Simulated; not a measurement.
# Si₃BH₈ radical: one molecule under many settings, part 2 of 2

Gaussian basis; the settings change from run to run.

## (6) B2GP-PLYP/cc-pVDZ

Contents of in.yaml:

```yaml
crystal:
  periodic: [false, false, false]
  atoms:
    - {symbol: Si, position_ang: [-1.451297, 1.450238, -0.334508]}
    - {symbol: B, position_ang: [-0.120933, 0.123001, -0.026607]}
    - {symbol: Si, position_ang: [0.219127, -0.516845, 1.834348]}
    - {symbol: Si, position_ang: [0.914120, -0.609750, -1.569334]}
    - {symbol: H, position_ang: [-1.821969, 1.995000, -1.666304]}
    - {symbol: H, position_ang: [-2.274730, 2.095126, 0.720911]}
    - {symbol: H, position_ang: [1.662321, -0.372722, 2.183140]}
    - {symbol: H, position_ang: [-0.119822, -1.966677, 1.935409]}
    - {symbol: H, position_ang: [-0.571046, 0.202897, 2.874090]}
    - {symbol: H, position_ang: [2.357654, -0.265210, -1.413797]}
    - {symbol: H, position_ang: [0.469157, -0.092527, -2.895111]}
    - {symbol: H, position_ang: [0.814318, -2.097530, -1.608238]}
basis:
  gaussian: {orbitals: cc-pVDZ}
magnetization: {spin_polarized: true, initial_magnetization: 1}
hamiltonian: {xc: {name: B2GP-PLYP}}
```

The run is started by

```bash
dft run in.yaml --threads 2 --pin off --events-out ev --progress --plain --max-ram 32768MiB --backend cpu
```

The program printed (excerpt; [...] marks lines left out):

```text
Functional definition: B2GP-PLYP
  name "B2GP-PLYP"
  cite "Karton, Tarnopolsky, Lamère, Schatz & Martin, J. Phys. Chem. A 112, 12868 (2008) doi:10.1021/jp801805p"
  cite "Becke, Phys. Rev. A 38, 3098 (1988) doi:10.1103/PhysRevA.38.3098"
  cite "Lee, Yang & Parr, Phys. Rev. B 37, 785 (1988) doi:10.1103/PhysRevB.37.785"
[...]
1024 factors; integrals over basis functions are off by at most 1.1e-3 eV
[...]
mean field -24417.16140639 eV, -897.3141311384 hartree, gradient 8.0e-6 eV, S^2 0.755167; 0 other end points of the search recorded, 0 dependent functions left out
16 core orbitals not correlated: weight in the atoms' cores, before any rotation towards them, 1.000 or more for the frozen orbitals, at most 0.000 for the correlated occupied ones
reference -24417.16156209 eV, -897.3141368601 hartree; 12, 11 occupied and 80, 81 virtual orbitals, 1024 factors
second order -12.17230019 eV of doubles, -0.00000000 eV of singles
Total energy: -24421.54359015 eV, -897.4751734213 hartree
```

It took 7 s on 2 threads, shared host.

⟨S²⟩ 0.755.

## (7) BCCD(T)/x2c-TZVPPall

This run has correlated electrons set to outside_noble_gas.

in.yaml: that of step 6 with these lines changed.

```diff
@@ -16,4 +16,5 @@
 basis:
-  gaussian: {orbitals: cc-pVDZ}
+  gaussian: {orbitals: x2c-TZVPPall}
 magnetization: {spin_polarized: true, initial_magnetization: 1}
-hamiltonian: {xc: {name: B2GP-PLYP}}
+hamiltonian: {xc: {name: HF}}
+correlation: {method: bccd_t, electrons: outside_noble_gas}
```

The run is started by

```bash
dft run in.yaml --threads 2 --pin off --events-out ev --progress --plain --max-ram 32768MiB --backend cuda --devices 0, --max-vram 18GiB
```

The program printed (excerpt; [...] marks lines left out):

```text
Functional definition: HF
  name "HF"
  cite "Fock, Z. Phys. 61, 126 (1930) doi:10.1007/BF01340294"
  parent pbe
[...]
1527 factors; integrals over basis functions are off by at most 9.5e-4 eV
[...]
mean field -24433.58689515 eV, -897.9177567166 hartree, gradient 2.2e-6 eV, S^2 0.762599; 0 other end points of the search recorded, 0 dependent functions left out
16 core orbitals not correlated: weight in the atoms' cores, before any rotation towards them, 1.000 or more for the frozen orbitals, at most 0.000 for the correlated occupied ones
reference -24433.58689515 eV, -897.9177567166 hartree; 12, 11 occupied and 241, 242 virtual orbitals, 1527 factors
second order -12.63814741 eV of doubles, -0.00000000 eV of singles
cycle   1  -14.13626416 eV  change    -1.5e0 eV  update   1.0e-1
[...]
cycle  11  -14.69953697 eV  change   -6.5e-6 eV  update   1.9e-5
perturbative correction -0.58290486 eV, -0.0214213585 hartree
Total energy: -24448.86933698 eV, -898.4793760950 hartree
Relativity: scalar
```

Run time: 11 s. Hardware: 1 × H100 (card shared with other runs) with 2 threads, shared host; peak host memory 0.83 GiB.

⟨S²⟩ 0.763.

## (8) revPBE0/6-31G

Set apart from the defaults: charge +1, multiplicity 1, atoms shaken by 0.15 Å.

Contents of in.yaml:

```yaml
crystal:
  periodic: [false, false, false]
  atoms:
    - {symbol: Si, position_ang: [-1.654945, 1.046470, -0.443335]}
    - {symbol: B, position_ang: [-0.120099, 0.257903, -0.037665]}
    - {symbol: Si, position_ang: [0.250628, -0.550237, 2.103292]}
    - {symbol: Si, position_ang: [0.658576, -0.754352, -1.831448]}
    - {symbol: H, position_ang: [-1.748761, 1.944282, -1.564103]}
    - {symbol: H, position_ang: [-2.335418, 2.290252, 0.732491]}
    - {symbol: H, position_ang: [1.532253, -0.531831, 2.254678]}
    - {symbol: H, position_ang: [-0.183279, -1.885248, 1.973278]}
    - {symbol: H, position_ang: [-0.330008, 0.221372, 2.802647]}
    - {symbol: H, position_ang: [2.514823, -0.100965, -1.061409]}
    - {symbol: H, position_ang: [0.256104, -0.179508, -3.043649]}
    - {symbol: H, position_ang: [0.868094, -2.410894, -1.838606]}
basis:
  gaussian: {orbitals: 6-31G}
total_charge: 1
hamiltonian: {xc: {name: revPBE0}}
output: {forces: true}
```

The run is started by

```bash
dft run in.yaml --threads 2 --pin off --events-out ev --progress --plain --max-ram 32768MiB --backend cpu
```

The program printed (excerpt; [...] marks lines left out):

```text
Functional definition: revPBE0
  name "revPBE0"
  cite "Zhang & Yang, Phys. Rev. Lett. 80, 890 (1998) doi:10.1103/PhysRevLett.80.890"
  cite "Adamo & Barone, J. Chem. Phys. 110, 6158 (1999) doi:10.1063/1.478522"
  cite "Perdew, Burke & Ernzerhof, Phys. Rev. Lett. 77, 3865 (1996) doi:10.1103/PhysRevLett.77.3865"
[...]
802 factors; integrals over basis functions are off by at most 2.1e-4 eV
[...]
mean field -24414.07996619 eV, -897.2008902996 hartree, gradient 3.2e-5 eV, S^2 0.000000; 0 other end points of the search recorded, 0 dependent functions left out
[...]
reference -24414.08001088 eV, -897.2008919421 hartree; 27, 27 occupied and 37, 37 virtual orbitals, 802 factors
Total energy: -24414.08001088 eV, -897.2008919421 hartree
Atom 0 at    -1.654945     1.046470    -0.443335 Å, force    -4.109897     5.744495     1.750339 eV/Å
[...]
Atom 2 at     0.250628    -0.550237     2.103292 Å, force     1.002031    -4.266713    -8.509174 eV/Å
Atom 3 at     0.658576    -0.754352    -1.831448 Å, force     2.659766    -2.121536     4.378283 eV/Å
Atom 4 at    -1.748761     1.944282    -1.564103 Å, force    -0.002698     0.557980    -1.416676 eV/Å
Atom 5 at    -2.335418     2.290252     0.732491 Å, force     0.010929    -2.545975    -1.303182 eV/Å
Atom 6 at     1.532253    -0.531831     2.254678 Å, force     5.826492     0.092014     0.784470 eV/Å
Atom 7 at    -0.183279    -1.885248     1.973278 Å, force    -0.945061    -1.746229    -0.201571 eV/Å
Atom 8 at    -0.330008     0.221372     2.802647 Å, force    -5.559841     6.818265     6.478034 eV/Å
Atom 9 at     2.514823    -0.100965    -1.061409 Å, force    -2.226268    -0.569658    -1.183094 eV/Å
Atom 10 at     0.256104    -0.179508    -3.043649 Å, force    -0.500680     0.879573    -1.866156 eV/Å
Atom 11 at     0.868094    -2.410894    -1.838606 Å, force    -0.211054     2.166769    -0.009796 eV/Å
Dipole moment:    -0.437246     0.133948    -0.271486 e Å
```

Run time: 2.7 s. Hardware: 2 threads, shared host.

Largest force 10.925 eV/Å.

## (9) BLYP/x2c-TZVPPall

Set apart from the defaults: charge +1, multiplicity 1, atoms shaken by 0.08 Å, density fitting with def2-universal-jkfit, D4 dispersion.

Contents of in.yaml:

```yaml
crystal:
  periodic: [false, false, false]
  atoms:
    - {symbol: Si, position_ang: [-1.420884, 1.587668, -0.316634]}
    - {symbol: B, position_ang: [-0.126111, 0.185734, -0.188641]}
    - {symbol: Si, position_ang: [0.272695, -0.483085, 1.786379]}
    - {symbol: Si, position_ang: [0.738634, -0.653090, -1.673235]}
    - {symbol: H, position_ang: [-1.808435, 2.019300, -1.772844]}
    - {symbol: H, position_ang: [-2.307766, 2.245802, 0.657066]}
    - {symbol: H, position_ang: [1.548410, -0.375568, 2.256273]}
    - {symbol: H, position_ang: [-0.370510, -1.956987, 2.111547]}
    - {symbol: H, position_ang: [-0.362536, 0.313201, 2.847340]}
    - {symbol: H, position_ang: [2.382435, -0.184330, -1.419480]}
    - {symbol: H, position_ang: [0.471277, -0.181420, -2.940505]}
    - {symbol: H, position_ang: [0.742822, -2.053269, -1.561825]}
basis:
  gaussian: {orbitals: x2c-TZVPPall, fitting: {mean_field: def2-universal-jkfit}}
total_charge: 1
hamiltonian: {xc: {name: BLYP}, dispersion: d4}
output: {forces: true}
```

Same command.

The program printed (excerpt; [...] marks lines left out):

```text
Functional definition: BLYP
  name "BLYP"
  cite "Becke, Phys. Rev. A 38, 3098 (1988) doi:10.1103/PhysRevA.38.3098"
  cite "Lee, Yang & Parr, Phys. Rev. B 37, 785 (1988) doi:10.1103/PhysRevB.37.785"
[...]
603 factors; integrals over basis functions are off by at most 1.2e0 eV
[...]
mean field -24477.83008232 eV, -899.5436638561 hartree, gradient 2.2e-5 eV, S^2 0.000000; 3 other end points of the search recorded, 0 dependent functions left out
[...]
reference -24477.83054371 eV, -899.5436808119 hartree; 27, 27 occupied and 242, 242 virtual orbitals, 603 factors
Total energy: -24478.41242066 eV, -899.5650643954 hartree
Relativity: scalar
Atom 0 at    -1.420884     1.587668    -0.316634 Å, force    -1.303250     1.268077    -2.046285 eV/Å
Atom 1 at    -0.126111     0.185734    -0.188641 Å, force     0.947909    -1.040729     2.514403 eV/Å
Atom 2 at     0.272695    -0.483085     1.786379 Å, force    -3.270673    -1.262913    -0.381678 eV/Å
Atom 3 at     0.738634    -0.653090    -1.673235 Å, force     2.663133     0.797385     0.986797 eV/Å
Atom 4 at    -1.808435     2.019300    -1.772844 Å, force     0.256367    -0.064555     1.145791 eV/Å
Atom 5 at    -2.307766     2.245802     0.657066 Å, force    -0.006708    -0.044104     0.322455 eV/Å
Atom 6 at     1.548410    -0.375568     2.256273 Å, force     2.927860    -0.159883     0.290749 eV/Å
Atom 7 at    -0.370510    -1.956987     2.111547 Å, force     0.751525     1.344711    -0.729173 eV/Å
Atom 8 at    -0.362536     0.313201     2.847340 Å, force    -0.612875     0.479827    -0.117563 eV/Å
Atom 9 at     2.382435    -0.184330    -1.419480 Å, force    -1.750345    -0.368963    -0.035068 eV/Å
Atom 10 at     0.471277    -0.181420    -2.940505 Å, force    -0.616749     0.717262    -2.102960 eV/Å
Atom 11 at     0.742822    -2.053269    -1.561825 Å, force     0.013805    -1.666114     0.152532 eV/Å
Dipole moment:    -0.530342     0.628220    -0.289448 e Å
```

It took 8.5 s on 2 threads, shared host.

Largest force 3.527 eV/Å.

## (10) The runs in one table

```tsv
level	charge	multiplicity	geometry	functions	energy (eV)	time
r2SCANh/def2-SVP	0	4	relaxed	108	-24422.588	30 s
wPBEh/cc-pVDZ	0	2	relaxed	108	-24427.287	5.5 s
PBEsol/pcseg-2	0	2	relaxed	244	-24376.439	10 s
PBE0/STO-3G	0	2	relaxed	40	-24144.326	2.2 s
B2GP-PLYP/cc-pVDZ	0	2	relaxed	108	-24421.544	7 s
BCCD(T)/x2c-TZVPPall	0	2	relaxed	269	-24448.869	11 s
revPBE0/6-31G	1	1	shaken	64	-24414.080	2.7 s
BLYP/x2c-TZVPPall	1	1	shaken	269	-24478.412	8.5 s
```

## (11) Outcome

The summary covers parts 1 to 2.

| quantity | value |
| --- | --- |
| runs | 8 |
| quickest | PBE0/STO-3G, 2.2 s |
| slowest | r2SCANh/def2-SVP, 30 s |
| spread of total energies, same state and geometry | 304.5 eV |
| dipole, same state and geometry | 1.81 to 1.99 D |

**Reading.** Run time spans a factor of 14, from PBE0/STO-3G to r2SCANh/def2-SVP. The jobs differ in tasks and options as well as level. The totals spread over 305 eV; they can't be compared across methods or bases. Some of these runs are scalar-relativistic and others not, which shifts the totals of all-electron atoms past neon by eV; core potentials, where a basis has them, take the core out of the total altogether. At the PBE0-D4/def2-TZVP geometry and in the same state, runs without warnings or point charges leave forces up to 1.10 eV/Å (PBE0/STO-3G). At that geometry and state the dipole changes by 10 % between the lowest and highest value.

Hardware used for the timed runs behind this: 2 threads (processor not recorded), plus one NVIDIA H100 GPU for one of the runs. Some GPUs were shared, and the program was a development build.
